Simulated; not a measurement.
# C₃H₄SSi: one molecule under many settings, part 2 of 2

Gaussian basis; the settings change from run to run.

### 6 r2SCAN50/def2-mTZVPP

This run has charge +1, multiplicity 2, restricted open-shell orbitals, D4 dispersion, relativity set to scalar.

in.yaml reads:

```yaml
crystal:
  periodic: [false, false, false]
  atoms:
    - {symbol: Si, position_ang: [-0.838969, -0.895329, -1.598662]}
    - {symbol: C, position_ang: [-0.088616, -0.127191, -0.123673]}
    - {symbol: C, position_ang: [0.421317, 0.405603, 0.841419]}
    - {symbol: C, position_ang: [1.002372, 1.003197, 1.972187]}
    - {symbol: S, position_ang: [1.843694, 2.386234, 1.948755]}
    - {symbol: H, position_ang: [-1.770563, 0.078482, -2.216838]}
    - {symbol: H, position_ang: [0.243135, -1.242426, -2.551026]}
    - {symbol: H, position_ang: [-1.574989, -2.118496, -1.199058]}
    - {symbol: H, position_ang: [0.851119, 0.463723, 2.909797]}
basis:
  gaussian: {orbitals: def2-mTZVPP}
total_charge: 1
magnetization: {spin_polarized: false, initial_magnetization: 1}
hamiltonian: {xc: {name: r2SCAN50}, dispersion: d4, pseudopotentials: {relativity: scalar}}
output: {forces: true}
```

On the command line:

```
> dft run in.yaml --threads 2 --pin off --events-out ev --progress --plain --max-ram 4352MiB
```

Standard output, cut to the lines that bear on the results:

```text
Functional definition: r2SCAN50
  name "r2SCAN50"
  cite "Bursch, Neugebauer, Ehlert & Grimme, J. Chem. Phys. 156, 134105 (2022) doi:10.1063/5.0086040"
  cite "Furness, Kaplan, Ning, Perdew & Sun, J. Phys. Chem. Lett. 11, 8208 (2020) doi:10.1021/acs.jpclett.0c02405"
  cite "Furness, Kaplan, Ning, Perdew & Sun, J. Phys. Chem. Lett. 11, 9248 (2020) doi:10.1021/acs.jpclett.0c03077"
  parent r2scan
[...]
1213 factors; integrals over basis functions are off by at most 1.1e-3 eV
[...]
mean field -21916.37257169 eV, -805.4118365588 hartree, gradient 5.2e-5 eV, S^2 0.750000; 4 other end points of the search recorded, 0 dependent functions left out
[...]
reference -21916.37258070 eV, -805.4118368899 hartree; 26, 25 occupied and 105, 106 virtual orbitals, 1213 factors
Total energy: -21916.43248231 eV, -805.4140382334 hartree
Relativity: scalar
Atom 0 at    -0.838969    -0.895329    -1.598662 Å, force    -0.829275    -0.898205    -1.387695 eV/Å
Atom 1 at    -0.088616    -0.127191    -0.123673 Å, force     0.645702     0.695489     1.126956 eV/Å
Atom 2 at     0.421317     0.405603     0.841419 Å, force     0.433196     0.527326     0.577987 eV/Å
Atom 3 at     1.002372     1.003197     1.972187 Å, force    -1.090188    -1.390938    -1.254024 eV/Å
Atom 4 at     1.843694     2.386234     1.948755 Å, force     0.137251     0.206641     0.056384 eV/Å
Atom 5 at    -1.770563     0.078482    -2.216838 Å, force     0.286642    -0.008927     0.331026 eV/Å
Atom 6 at     0.243135    -1.242426    -2.551026 Å, force    -0.034492     0.204201     0.386195 eV/Å
Atom 7 at    -1.574989    -2.118496    -1.199058 Å, force     0.246202     0.339263     0.131892 eV/Å
Atom 8 at     0.851119     0.463723     2.909797 Å, force     0.204962     0.325149     0.031280 eV/Å
Dipole moment:     0.355433     0.366495     0.683770 e Å
```

Run time: 14 s. Hardware: 2 threads of Arm Neoverse V2, shared host; peak memory 0.45 GiB.

Largest force 2.167 eV/Å.

### 7 rPW86-PBE/def2-mTZVPP

Options: unrestricted orbitals, rVV10 dispersion.

in.yaml, as its differences from that of step 6:

```diff
@@ -14,5 +14,3 @@
   gaussian: {orbitals: def2-mTZVPP}
-total_charge: 1
-magnetization: {spin_polarized: false, initial_magnetization: 1}
-hamiltonian: {xc: {name: r2SCAN50}, dispersion: d4, pseudopotentials: {relativity: scalar}}
-output: {forces: true}
+magnetization: {spin_polarized: true, initial_magnetization: 0}
+hamiltonian: {xc: {name: rPW86-PBE}, dispersion: rvv10}
```

The command is unchanged.

Standard output, cut to the lines that bear on the results:

```text
Functional definition: rPW86-PBE+rVV10
  name "rPW86-PBE+rVV10"
  cite "Murray, Lee & Langreth, J. Chem. Theory Comput. 5, 2754 (2009) doi:10.1021/ct900365q"
  cite "Perdew, Burke & Ernzerhof, Phys. Rev. Lett. 77, 3865 (1996) doi:10.1103/PhysRevLett.77.3865"
  cite "Vydrov & Van Voorhis, J. Chem. Phys. 133, 244103 (2010) doi:10.1063/1.3521275"
  cite "Sabatini, Gorni & de Gironcoli, Phys. Rev. B 87, 041108(R) (2013) doi:10.1103/PhysRevB.87.041108"
  parent "pbe"
[...]
1276 factors; their error is unknown
[...]
mean field -21907.91155820 eV, -805.1009000481 hartree, gradient 1.6e-5 eV, S^2 0.000000; 1 other end points of the search recorded, 0 dependent functions left out
reference -21907.91167981 eV, -805.1009045170 hartree; 26, 26 occupied and 105, 105 virtual orbitals, 1276 factors
Total energy: -21907.91167981 eV, -805.1009045170 hartree
```

Run time: 9 s. Hardware: 2 threads of Arm Neoverse V2, shared host; peak memory 0.3 GiB.

⟨S²⟩ 0.000.

### 8 B97/6-31++G**

Set apart from the defaults: atoms shaken by 0.08 Å, relativity set to scalar.

in.yaml reads:

```yaml
crystal:
  periodic: [false, false, false]
  atoms:
    - {symbol: Si, position_ang: [-0.817235, -0.853780, -1.567801]}
    - {symbol: C, position_ang: [-0.054979, -0.216024, -0.025449]}
    - {symbol: C, position_ang: [0.372239, 0.617248, 0.850177]}
    - {symbol: C, position_ang: [1.044418, 0.987002, 2.060851]}
    - {symbol: S, position_ang: [1.910286, 2.467024, 1.860941]}
    - {symbol: H, position_ang: [-1.874985, 0.138633, -2.257234]}
    - {symbol: H, position_ang: [0.230750, -1.285711, -2.576556]}
    - {symbol: H, position_ang: [-1.585631, -2.085201, -1.206488]}
    - {symbol: H, position_ang: [0.777659, 0.413689, 2.864120]}
basis:
  gaussian: {orbitals: "6-31++G**"}
hamiltonian: {xc: {name: B97}, pseudopotentials: {relativity: scalar}}
output: {forces: true}
```

Same command.

Standard output, cut to the lines that bear on the results:

```text
Functional definition: B97
  name "B97"
  cite "Becke, J. Chem. Phys. 107, 8554 (1997) doi:10.1063/1.475007"
[...]
      + integral(e_c_pw_opposite_spin*poly(b97_u_opposite, cos0, cos1, cos2))
1117 factors; integrals over basis functions are off by at most 8.5e-4 eV
[...]
mean field -21923.66071603 eV, -805.6796709233 hartree, gradient 1.7e-5 eV, S^2 0.000000; 0 other end points of the search recorded, 0 dependent functions left out
[...]
reference -21923.66077517 eV, -805.6796730967 hartree; 26, 26 occupied and 101, 101 virtual orbitals, 1117 factors
Total energy: -21923.66077517 eV, -805.6796730967 hartree
Relativity: scalar
Atom 0 at    -0.817235    -0.853780    -1.567801 Å, force    -1.038983    -0.018611    -1.141398 eV/Å
Atom 1 at    -0.054979    -0.216024    -0.025449 Å, force     0.764265     3.062863     1.812308 eV/Å
Atom 2 at     0.372239     0.617248     0.850177 Å, force    -0.510272    -3.723645    -1.183019 eV/Å
Atom 3 at     1.044418     0.987002     2.060851 Å, force     0.453632     4.261655    -4.728302 eV/Å
Atom 4 at     1.910286     2.467024     1.860941 Å, force    -0.692129    -1.978577     1.204051 eV/Å
Atom 5 at    -1.874985     0.138633    -2.257234 Å, force     1.284132    -0.835066     0.852530 eV/Å
Atom 6 at     0.230750    -1.285711    -2.576556 Å, force    -0.300979     0.360202     0.423812 eV/Å
Atom 7 at    -1.585631    -2.085201    -1.206488 Å, force     0.092902     0.171911    -0.015466 eV/Å
Atom 8 at     0.777659     0.413689     2.864120 Å, force    -0.052568    -1.300732     2.775484 eV/Å
Dipole moment:    -0.230319    -0.345975    -0.052360 e Å
```

It took 6 s on 2 threads of Arm Neoverse V2, shared host; peak memory 0.31 GiB.

Largest force 6.382 eV/Å, dipole 2.01 D.

### 9 r2SCAN/def2-TZVP

This run has D4 dispersion.

in.yaml reads:

```yaml
crystal:
  periodic: [false, false, false]
  atoms:
    - {symbol: Si, position_ang: [-0.838969, -0.895329, -1.598662]}
    - {symbol: C, position_ang: [-0.088616, -0.127191, -0.123673]}
    - {symbol: C, position_ang: [0.421317, 0.405603, 0.841419]}
    - {symbol: C, position_ang: [1.002372, 1.003197, 1.972187]}
    - {symbol: S, position_ang: [1.843694, 2.386234, 1.948755]}
    - {symbol: H, position_ang: [-1.770563, 0.078482, -2.216838]}
    - {symbol: H, position_ang: [0.243135, -1.242426, -2.551026]}
    - {symbol: H, position_ang: [-1.574989, -2.118496, -1.199058]}
    - {symbol: H, position_ang: [0.851119, 0.463723, 2.909797]}
basis:
  gaussian: {orbitals: def2-TZVP}
hamiltonian: {xc: {name: r2SCAN}, dispersion: d4}
```

Same command.

Standard output:

```text
Functional definition: r2SCAN
  name "r2SCAN"
  cite "Furness, Kaplan, Ning, Perdew & Sun, J. Phys. Chem. Lett. 11, 8208 (2020) doi:10.1021/acs.jpclett.0c02405"
  cite "Furness, Kaplan, Ning, Perdew & Sun, J. Phys. Chem. Lett. 11, 9248 (2020) doi:10.1021/acs.jpclett.0c03077"
  parent r2scan
  parameter k0 = 0.174
  parameter k1 = 0.065
  parameter a1 = 4.9479
  exchange = r2scan_x(k0 = k0, k1 = k1, a1 = a1)
  correlation = r2scan_c
1229 factors; their error is unknown
mean field evaluation 1: about -21873.4249 eV, gradient 6.5e1 eV
mean field evaluation 2: about -21839.1175 eV, gradient 1.2e2 eV
mean field evaluation 4: about -21883.6274 eV, gradient 2.2e1 eV
mean field evaluation 8: about -21885.0139 eV, gradient 3.1e-1 eV
mean field evaluation 16: about -21884.9930 eV, gradient 2.2e-4 eV
mean field -21884.99300815 eV, -804.2586588685 hartree, gradient 2.8e-5 eV, S^2 0.000000; 0 other end points of the search recorded, 0 dependent functions left out
reference -21884.99302166 eV, -804.2586593649 hartree; 26, 26 occupied and 165, 165 virtual orbitals, 1229 factors
Total energy: -21885.04399091 eV, -804.2605324503 hartree
```

Run time: 4.3 s. Hardware: 2 threads of Arm Neoverse V2, shared host.

### 10 PBE0-DH/def2-TZVP

in.yaml, as its differences from that of step 9:

```diff
@@ -14,2 +14,3 @@
   gaussian: {orbitals: def2-TZVP}
-hamiltonian: {xc: {name: r2SCAN}, dispersion: d4}
+hamiltonian: {xc: {name: PBE0-DH}}
+output: {forces: true}
```

The command is unchanged.

Standard output, cut to the lines that bear on the results:

```text
Functional definition: PBE0-DH
  name "PBE0-DH"
  cite "Brémond & Adamo, J. Chem. Phys. 135, 024106 (2011) doi:10.1063/1.3604569"
  cite "Perdew, Burke & Ernzerhof, Phys. Rev. Lett. 77, 3865 (1996) doi:10.1103/PhysRevLett.77.3865"
[...]
1226 factors; integrals over basis functions are off by at most 9.3e-4 eV
[...]
mean field -21872.96799310 eV, -803.8167477163 hartree, gradient 5.8e-6 eV, S^2 0.000000; 0 other end points of the search recorded, 0 dependent functions left out
13 core orbitals not correlated: weight in the atoms' cores, before any rotation towards them, 1.000 or more for the frozen orbitals, at most 0.000 for the correlated occupied ones
reference -21872.96801590 eV, -803.8167485542 hartree; 13, 13 occupied and 165, 165 virtual orbitals, 1226 factors
second order -25.24490280 eV of doubles, -0.00000000 eV of singles
[...]
Total energy: -21876.12362875 eV, -803.9327151874 hartree
Atom 0 at    -0.838969    -0.895329    -1.598662 Å, force    -0.040528    -0.037404    -0.091085 eV/Å
Atom 1 at    -0.088616    -0.127191    -0.123673 Å, force     0.085382     0.086176     0.173236 eV/Å
Atom 2 at     0.421317     0.405603     0.841419 Å, force    -0.110053    -0.105875    -0.238654 eV/Å
Atom 3 at     1.002372     1.003197     1.972187 Å, force     0.118526     0.141982     0.167644 eV/Å
Atom 4 at     1.843694     2.386234     1.948755 Å, force    -0.123418    -0.203305     0.004060 eV/Å
Atom 5 at    -1.770563     0.078482    -2.216838 Å, force     0.066026    -0.069162     0.046076 eV/Å
Atom 6 at     0.243135    -1.242426    -2.551026 Å, force    -0.075732     0.024037     0.069449 eV/Å
Atom 7 at    -1.574989    -2.118496    -1.199058 Å, force     0.053415     0.086801    -0.022396 eV/Å
Atom 8 at     0.851119     0.463723     2.909797 Å, force     0.026382     0.076750    -0.108330 eV/Å
Dipole moment:    -0.222550    -0.340945    -0.073883 e Å
```

Run time: 14 s. Hardware: 2 threads of Arm Neoverse V2, shared host; peak memory 0.6 GiB.

Largest force 0.283 eV/Å, dipole 1.99 D.

### 11 All runs side by side

```tsv
level	charge	multiplicity	geometry	functions	energy (eV)	time
PBE0/def2-mTZVP	1	2	relaxed	113	-21867.697	16 s
RPBE/cc-pVTZ	0	1	scaled	214	-21887.131	4.4 s
PBE/STO-3G	0	1	relaxed	37	-21623.301	0.5 s
wB97/pcseg-2	-1	2	relaxed, point charge	214	-21929.036	60 s
r2SCAN50/def2-mTZVPP	1	2	relaxed	131	-21916.432	14 s
rPW86-PBE/def2-mTZVPP	0	1	relaxed	131	-21907.912	9 s
B97/6-31++G**	0	1	shaken	127	-21923.661	6 s
r2SCAN/def2-TZVP	0	1	relaxed	191	-21885.044	4.3 s
PBE0-DH/def2-TZVP	0	1	relaxed	191	-21876.124	14 s
```

### 12 What came out

This closing draws on all 2 parts.

| quantity | value |
| --- | --- |
| runs | 9 |
| quickest | PBE/STO-3G, 0.5 s |
| slowest | wB97/pcseg-2, 60 s |
| spread of total energies, same state and geometry | 284.6 eV |

**Reading.** Run time spans a factor of 119, from PBE/STO-3G to wB97/pcseg-2. The jobs differ in tasks and options as well as level. Total energies at one charge and spin differ by 285 eV between levels, so only differences within one level mean anything. At the PBE0-D4/def2-TZVP geometry and in the same state, runs without warnings or point charges leave forces up to 0.28 eV/Å (PBE0-DH/def2-TZVP), against 6.4 eV/Å where the atoms were moved.
